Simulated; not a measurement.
# C₄H₄O₂Ti: reading failed and doubtful runs

4 inputs were typed for C₄H₄O₂Ti. Each is run as it stands; the log then has to tell whether the result can be used.

Computed with an electronic-structure code, Gaussian basis. Level: the settings change from run to run.

## 1. The geometry

The geometry comes from an earlier relaxation with PBE0-D4 in a triple-zeta def2 set; it is a stationary point, not always the lowest conformer.

SMILES `C#[C][Ti]([OH])([OH])[C]#C`, 11 atoms, charge 0, spin multiplicity 1.

Atoms are counted from 1 here; the program's logs count them from 0.

Bond lengths: C1–C2 1.215 Å, C1–H8 1.067 Å, C2–Ti3 2.035 Å, Ti3–O4 1.773 Å, Ti3–O5 1.773 Å, Ti3–C6 2.035 Å, O4–H9 0.959 Å, O5–H10 0.959 Å, C6–C7 1.215 Å, C7–H11 1.067 Å. Angles: C2–C1–H8 179.8°, C1–C2–Ti3 178.8°, C2–Ti3–O4 110.2°, C2–Ti3–O5 110.2°, C2–Ti3–C6 105.8°, O4–Ti3–O5 110.1°, O4–Ti3–C6 110.2°, O5–Ti3–C6 110.2°, Ti3–O4–H9 132.7°, Ti3–O5–H10 132.6°, Ti3–C6–C7 178.8°, C6–C7–H11 179.8°.

## 2. Attempt 1

Contents of in.yaml:

```yaml
crystal:
  periodic: [false, false, false]
  atoms:
    - {symbol: C, position_ang: [1.060014, -2.274968, 0.822022]}
    - {symbol: C, position_ang: [0.722480, -1.220160, 0.668824]}
    - {symbol: Ti, position_ang: [0.138937, 0.534914, 0.381381]}
    - {symbol: O, position_ang: [-0.768700, 1.040824, 1.639035]}
    - {symbol: O, position_ang: [1.417017, 1.528173, 0.177606]}
    - {symbol: C, position_ang: [-0.892391, 0.479222, -1.179626]}
    - {symbol: C, position_ang: [-1.504310, 0.423897, -2.113711]}
    - {symbol: H, position_ang: [1.354867, -3.201954, 0.953984]}
    - {symbol: H, position_ang: [-1.510323, 0.731760, 2.004524]}
    - {symbol: H, position_ang: [2.083450, 1.533649, -0.401169]}
    - {symbol: H, position_ang: [-2.041058, 0.372294, -2.934013]}
basis:
  gaussian: {orbitals: ANO-RCC-VTZP, fitting: {mean_field: cc-pVTZ-jkfit}}
hamiltonian: {xc: {name: PBE0-DH}}
accuracy: high
```

Run with:

```sh
dft run in.yaml --threads 4 --pin off --events-out ev --progress --plain --max-ram 11315MiB
```

Standard output:

```text
Functional definition: PBE0-DH
  name "PBE0-DH"
  cite "Brémond & Adamo, J. Chem. Phys. 135, 024106 (2011) doi:10.1063/1.3604569"
  cite "Perdew, Burke & Ernzerhof, Phys. Rev. Lett. 77, 3865 (1996) doi:10.1103/PhysRevLett.77.3865"
  parameter a = 1/2
  parameter c = 1/8
  exchange = (1 - a)*pbe_x + a*exact_x
  correlation = (1 - c)*pbe_c + c*(mp2_os + mp2_ss)
Error: <dir> the basis set cc-pVTZ-JKFIT has no functions for Ti
```

Run time: 0.1 s. Hardware: 4 threads of Intel Xeon 6975P-C, shared host.

What is wrong: Refused before any calculation. The fitting set named has no entry for an element of this molecule. Cure: leave the fitting key out, or name a set that covers all elements and suits the basis. Its coordinates are also moved off the relaxed structure.

## 3. Attempt 2

Contents of in.yaml:

```yaml
crystal:
  periodic: [false, false, false]
  atoms:
    - {symbol: C, position_ang: [1.152190, -2.472792, 0.893502]}
    - {symbol: C, position_ang: [0.785305, -1.326261, 0.726983]}
    - {symbol: Ti, position_ang: [0.151019, 0.581428, 0.414544]}
    - {symbol: O, position_ang: [-0.835544, 1.131331, 1.781560]}
    - {symbol: O, position_ang: [1.540236, 1.661058, 0.193050]}
    - {symbol: C, position_ang: [-0.969990, 0.520894, -1.282202]}
    - {symbol: C, position_ang: [-1.635120, 0.460758, -2.297512]}
    - {symbol: H, position_ang: [1.472682, -3.480385, 1.036940]}
    - {symbol: H, position_ang: [-1.641655, 0.795391, 2.178831]}
    - {symbol: H, position_ang: [2.264620, 1.667010, -0.436053]}
    - {symbol: h, position_ang: [-2.218541, 0.404668, -3.189144]}
basis:
  gaussian: {orbitals: 6-31G, point_charges: [{charge: 0.50, position_ang: [5.393, -0.513, -0.306]}]}
hamiltonian: {xc: {name: r2SCAN0}}
output: {forces: true}
```

Launched as before.

Standard output:

```text
Error: YAML parse error: error: line 14 column 16: `h` is not an element symbol (H … Og, case-exact)
  --> <input>:14:16
   |
12 |     - {symbol: H, position_ang: [-1.641655, 0.795391, 2.178831]}
13 |     - {symbol: H, position_ang: [2.264620, 1.667010, -0.436053]}
14 |     - {symbol: h, position_ang: [-2.218541, 0.404668, -3.189144]}
   |                ^ `h` is not an element symbol (H … Og, case-exact)
15 | basis:
16 |   gaussian: {orbitals: 6-31G, point_charges: [{charge: 0.50, position_ang: [5.39…
   |
```

It took 0.05 s on 4 threads of Intel Xeon 6975P-C, shared host.

**Diagnosis.** The program refused the input. An element symbol is wrong. 

## 4. Attempt 3

Contents of in.yaml:

```yaml
crystal:
  periodic: [false, false, false]
  atoms:
    - {symbol: C, position_ang: [1.152190, -2.472792, 0.893502]}
    - {symbol: C, position_ang: [0.785305, -1.326261, 0.726983]}
    - {symbol: Ti, position_ang: [0.151019, 0.581428, 0.414544]}
    - {symbol: O, position_ang: [-0.835544, 1.131331, 1.781560]}
    - {symbol: O, position_ang: [1.540236, 1.661058, 0.193050]}
    - {symbol: C, position_ang: [-0.969990, 0.520894, -1.282202]}
    - {symbol: C, position_ang: [-1.635120, 0.460758, -2.297512]}
    - {symbol: H, position_ang: [1.472682, -3.480385, 1.036940]}
    - {symbol: H, position_ang: [-1.641655, 0.795391, 2.178831]}
    - {symbol: H, position_ang: [2.264620, 1.667010, -0.436053]}
    - {symbol: H, position_ang: [-2.218541, 0.404668, -3.189144]}
basis:
  gaussian: {orbitals: cc-pVDZ}
hamiltonian: {xc: {name: HF}}
correlation: {method: mp2, frozen_orbitals: {C: 9}}
output: {forces: true}
```

Same command.

Standard output:

```text
Functional definition: HF
  name "HF"
  cite "Fock, Z. Phys. 61, 126 (1930) doi:10.1007/BF01340294"
  parent pbe
  exchange = exact_x
  correlation = 0
Error: "frozen_orbitals" has no count for Ti
```

It took 0.05 s on 4 threads of Intel Xeon 6975P-C, shared host.

**Diagnosis.** The program refused the input. Frozen orbitals are typed for one element alone, and the program wants a count for each. Fix: leave frozen_orbitals out, or give every element a count that its core really has.

## 5. Attempt 4

Contents of in.yaml:

```yaml
crystal:
  periodic: [false, false, false]
  atoms:
    - {symbol: C, position_ang: [2.177324, -4.672901, 1.688475]}
    - {symbol: C, position_ang: [1.484011, -2.506271, 1.373799]}
    - {symbol: Ti, position_ang: [0.285385, 1.098740, 0.783375]}
    - {symbol: O, position_ang: [-1.578950, 2.137907, 3.366662]}
    - {symbol: O, position_ang: [2.910626, 3.138945, 0.364811]}
    - {symbol: C, position_ang: [-1.833016, 0.984347, -2.423011]}
    - {symbol: C, position_ang: [-3.089930, 0.870706, -4.341670]}
    - {symbol: H, position_ang: [2.782966, -6.576977, 1.959533]}
    - {symbol: H, position_ang: [-3.102280, 1.503072, 4.117395]}
    - {symbol: H, position_ang: [4.279513, 3.150193, -0.824022]}
    - {symbol: H, position_ang: [-4.192437, 0.764712, -6.026611]}
basis:
  gaussian: {orbitals: ANO-RCC-VTZP}
hamiltonian: {xc: {name: B2PLYP}}
```

Same command.

Standard output:

```text
Functional definition: B2PLYP
  name "B2PLYP"
  cite "Grimme, J. Chem. Phys. 124, 034108 (2006) doi:10.1063/1.2148954"
  cite "Becke, Phys. Rev. A 38, 3098 (1988) doi:10.1103/PhysRevA.38.3098"
  cite "Lee, Yang & Parr, Phys. Rev. B 37, 785 (1988) doi:10.1103/PhysRevB.37.785"
  parameter a = 0.53
  parameter c = 0.27
  exchange = (1 - a)*b88_x + a*exact_x
  correlation = (1 - c)*lyp_c + c*(mp2_os + mp2_ss)
1834 factors; integrals over basis functions are off by at most 1.1e-3 eV
mean field evaluation 1: about -31421.8147 eV, gradient 1.1e2 eV
mean field evaluation 2: about -31421.9102 eV, gradient 1.1e2 eV
mean field evaluation 4: about -30615.8211 eV, gradient 5.1e2 eV
mean field evaluation 8: about -31463.6075 eV, gradient 1.7e1 eV
mean field evaluation 16: about -31470.3479 eV, gradient 1.2e0 eV
mean field evaluation 32: about -31470.3989 eV, gradient 1.3e-2 eV
mean field evaluation 64: about -31470.3980 eV, gradient 9.7e-3 eV
mean field evaluation 96: about -31470.3989 eV, gradient 7.1e-3 eV
Error: SIGTERM received: run cancelled behind 99 evaluations of the mean field
```

It took 91 s on 4 threads of Intel Xeon 6975P-C, shared host.

Diagnosis: The run hit its time limit. The coordinates are in bohr but typed as ångström. The shortest distance is 1.81 Å (O4–H9), against 0.96 Å in the relaxed molecule. Cure: take the coordinates from the file in ångström.

## 6. How the tries ended

```
attempt                 level    ended                                                                                    cause    time
      1  PBE0-DH/ANO-RCC-VTZP  refused                       the fitting set named has no entry for an element of this molecule   0.1 s
      2         r2SCAN0/6-31G  refused                                                               an element symbol is wrong  0.05 s
      3           MP2/cc-pVDZ  refused  frozen orbitals are typed for one element alone, and the program wants a count for each  0.05 s
      4   B2PLYP/ANO-RCC-VTZP  timeout                                        the coordinates are in bohr but typed as ångström    91 s
```

**Reading.** 3 refused, 1 timeout. A refusal costs next to no computing time.
